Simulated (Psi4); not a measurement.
**HI (hydrogen iodide): SVWN5/def2-TZVPPD (core potential)**

Aim: the vertical electron affinity of HI (hydrogen iodide) at SVWN5/def2-TZVPPD (core potential), from 2 runs. 

The calculation is run with Psi4 1.11.

1 further run of the same task is left out (it didn't finish).

**The experiment to reproduce.**

NIST CCCBDB quotes, for the gas: dipole moment 0.45 D.

How close the calculation comes is told below.

## 1. Starting point

HI: 2 atoms, total charge 0, spin state singlet. SMILES: `I`. Geometry: relaxed at PBE0-D4/def2-TZVP.

Bond lengths: I1–H2 1.610 Å.

## 2. A single-point energy at SVWN5/def2-TZVPPD (core potential)

Input file hi.dat:

```
memory 1.6 GB

molecule m {
  0 1
  I
  H 1 1.609958
  units angstrom
  symmetry c1
  no_reorient
  no_com
}

set basis def2-TZVPPD
set reference rks
set puream true
set e_convergence 1e-09
set d_convergence 1e-08
set scf_type pk
set dft_radial_points 99
set dft_spherical_points 590

e = energy("scf", dft_functional={"name": "SVWN5", "x_functionals": {"LDA_X": {}}, "c_functionals": {"LDA_C_VWN": {}}})
```

Launch:

```
$ psi4 hi.dat hi.out -n 1
```

hi.out:

```text
[...]
    !!!  WARNING: ECP capability is in beta. Please check occupations closely.  !!!
[...]
  Running in c1 symmetry.
[...]
  Nuclear repulsion =    8.217251795854303
[...]
  Multiplicity = 1
[...]
  Nalpha       = 13
  Nbeta        = 13
[...]
    Number of basis functions: 76
[...]
   @RKS iter   1:  -297.36416369914872   -1.64834e+00   1.38378e-02 DIIS/ADIIS
[...]
   @RKS iter  11:  -297.88356671205770   -7.38964e-13   2.64418e-09 DIIS
[...]
    Orbital Energies [Eh]
    ---------------------
    Doubly Occupied:
       1A     -6.604677     2A     -4.676245     3A     -4.664527
       4A     -4.664527     5A     -1.824057     6A     -1.819528
       7A     -1.819528     8A     -1.809902     9A     -1.809902
      10A     -0.667562    11A     -0.379561    12A     -0.254748
      13A     -0.254748
[...]
  @RKS Final Energy:  -297.88356671205770
   => Energetics <=
    Nuclear Repulsion Energy =              8.2172517958543025
    One-Electron Energy =                -534.5800657278502968
    Two-Electron Energy =                 250.5805619811561655
    DFT Exchange-Correlation Energy =     -22.1013147612178216
    Empirical Dispersion Energy =           0.0000000000000000
    VV10 Nonlocal Energy =                  0.0000000000000000
    Total Energy =                       -297.8835667120577000
[...]
 Multipole Moments:
 ------------------------------------------------------------------------------------
     Multipole            Electronic (a.u.)      Nuclear  (a.u.)        Total (a.u.)
 ------------------------------------------------------------------------------------
 L = 1.  Multiply by 2.5417464519 to convert [e a0] to [Debye]
 Dipole X            :          0.0000001            0.0000000            0.0000001
 Dipole Y            :          0.0000000            0.0000000            0.0000000
 Dipole Z            :         -2.2323868            2.4191335            0.1867467
 Magnitude           :                                                    0.1867467
[...]
```

Wall time 2.8 s (1 thread of Intel Xeon 6975P-C (Granite Rapids), shared host); peak memory 0.33 GiB.

## 3. The doublet anion: energy and gradient at USVWN5/def2-TZVPPD (core potential)

Input file calc.py:

```python
import psi4

psi4.set_memory('1600 MB')
psi4.set_num_threads(1)
psi4.set_output_file('output.dat', False)

molecule = psi4.geometry("""
-1 2
I     -0.683900     0.245800    -0.346200
H      0.683900    -0.245800     0.346200
units angstrom
symmetry c1
no_reorient
no_com
""")

psi4.set_options({
    'basis': 'def2-TZVPPD',
    'reference': 'uks',
    'puream': True,
    'e_convergence': 1e-09,
    'd_convergence': 1e-08,
    'scf_type': 'pk',
    'dft_radial_points': 99,
    'dft_spherical_points': 590,
    'maxiter': 100,
})

energy_value, wavefunction = psi4.gradient('scf', dft_functional={"name": "SVWN5", "x_functionals": {"LDA_X": {}}, "c_functionals": {"LDA_C_VWN": {}}}, return_wfn=True)
psi4.oeprop(wavefunction, 'DIPOLE', 'LOWDIN_CHARGES', 'MULLIKEN_CHARGES', title='SCF')
print('gradient / Eh bohr^-1')
print(energy_value.np.round(6))
print(f'energy = {wavefunction.energy():.10f} Eh')
```

Launch:

```
$ python calc.py
```

output.dat:

```text
[...]
    !!!  WARNING: ECP capability is in beta. Please check occupations closely.  !!!
[...]
  Running in c1 symmetry.
[...]
  Nuclear repulsion =    8.217251164594733
[...]
  Multiplicity = 2
[...]
  Nalpha       = 14
  Nbeta        = 13
[...]
    Number of basis functions: 76
[...]
   @UKS iter   1:  -297.10869689422168   -1.40155e+00   1.55086e-02 ADIIS/DIIS
[...]
   @UKS iter  15:  -297.86280933258746   -5.08180e-11   7.93976e-09 DIIS
[...]
   @S^2 Observed:                7.508979878E-01
[...]
  @UKS Final Energy:  -297.86280933258746
   => Energetics <=
    Nuclear Repulsion Energy =              8.2172511645947335
    One-Electron Energy =                -539.9843852665563873
    Two-Electron Energy =                 256.1738815455516942
    DFT Exchange-Correlation Energy =     -22.2695567761774704
    Empirical Dispersion Energy =           0.0000000000000000
    VV10 Nonlocal Energy =                  0.0000000000000000
    Total Energy =                       -297.8628093325874602
[...]
  -Total Gradient:
     Atom            X                  Y                   Z
    ------   -----------------  -----------------  -----------------
       1        0.053597146143    -0.019263311260     0.027131645530
       2       -0.053597136881     0.019263307931    -0.027131640841
[...]
 Multipole Moments:
 ------------------------------------------------------------------------------------
     Multipole            Electronic (a.u.)      Nuclear  (a.u.)        Total (a.u.)
 ------------------------------------------------------------------------------------
 L = 1.  Multiply by 2.5417464519 to convert [e a0] to [Debye]
 Dipole X            :         32.4513385          -31.0172087            1.4341297
 Dipole Y            :        -11.6633119           11.1478724           -0.5154395
 Dipole Z            :         16.4273337          -15.7013564            0.7259773
 Magnitude           :                                                    1.6880311
[...]
  Mulliken Charges: (a.u.)
   Center  Symbol    Alpha    Beta     Spin     Total
       1     I    13.59352 12.60352  0.99000 -1.19703
       2     H     0.40648  0.39648  0.01000  0.19703
   Total alpha = 14.00000, Total beta = 13.00000, Total charge = -1.00000
  Lowdin Charges: (a.u.)
   Center  Symbol    Alpha    Beta     Spin     Total
       1     I    12.99340 12.30295  0.69045 -0.29635
       2     H     1.00660  0.69705  0.30955 -0.70365
  Total alpha = 14.00000, Total beta = 13.00000, Total charge = -1.00000
```

On the terminal:

```text
gradient / Eh bohr^-1
[[ 0.053597 -0.019263  0.027132]
 [-0.053597  0.019263 -0.027132]]
energy = -297.8628093326 Eh
```

Run time: 6.3 s. Hardware: 1 thread of Intel Xeon 6975P-C (Granite Rapids), shared host; peak memory 0.33 GiB.

## 4. What came out

Level: SVWN5/def2-TZVPPD (core potential).

| quantity | value |
| --- | --- |
| singlet HI: total energy | -297.88357 Eh |
| singlet HI: dipole moment | 0.47 D |
| singlet HI: HOMO energy | -6.93 eV |
| singlet HI: LUMO energy | -1.90 eV |
| singlet HI: HOMO–LUMO gap | 5.04 eV |
| doublet anion: total energy | -297.86281 Eh |
| doublet anion: HOMO energy (highest over α and β) | 2.79 eV |
| doublet anion: LUMO energy (lowest over α and β) | 3.17 eV |
| doublet anion: ⟨S²⟩ | 0.751 |
| doublet anion: largest force on an atom | 3.244 eV/Å |
| vertical electron affinity (to the doublet anion) | -0.565 eV |

In words: The anion lies 0.56 eV (13.0 kcal/mol) above the neutral: the electron isn't bound at this level, and such a value depends on the basis. At SVWN5/def2-TZVPPD: The measured dipole moment is 0.45 D (NIST CCCBDB); the computed value is 0.02 D (5 %) too high. The HOMO (doublet anion) lies at positive energy, 2.79 eV, as semi-local functionals often give for anions; only total energies tell whether the electron is bound.
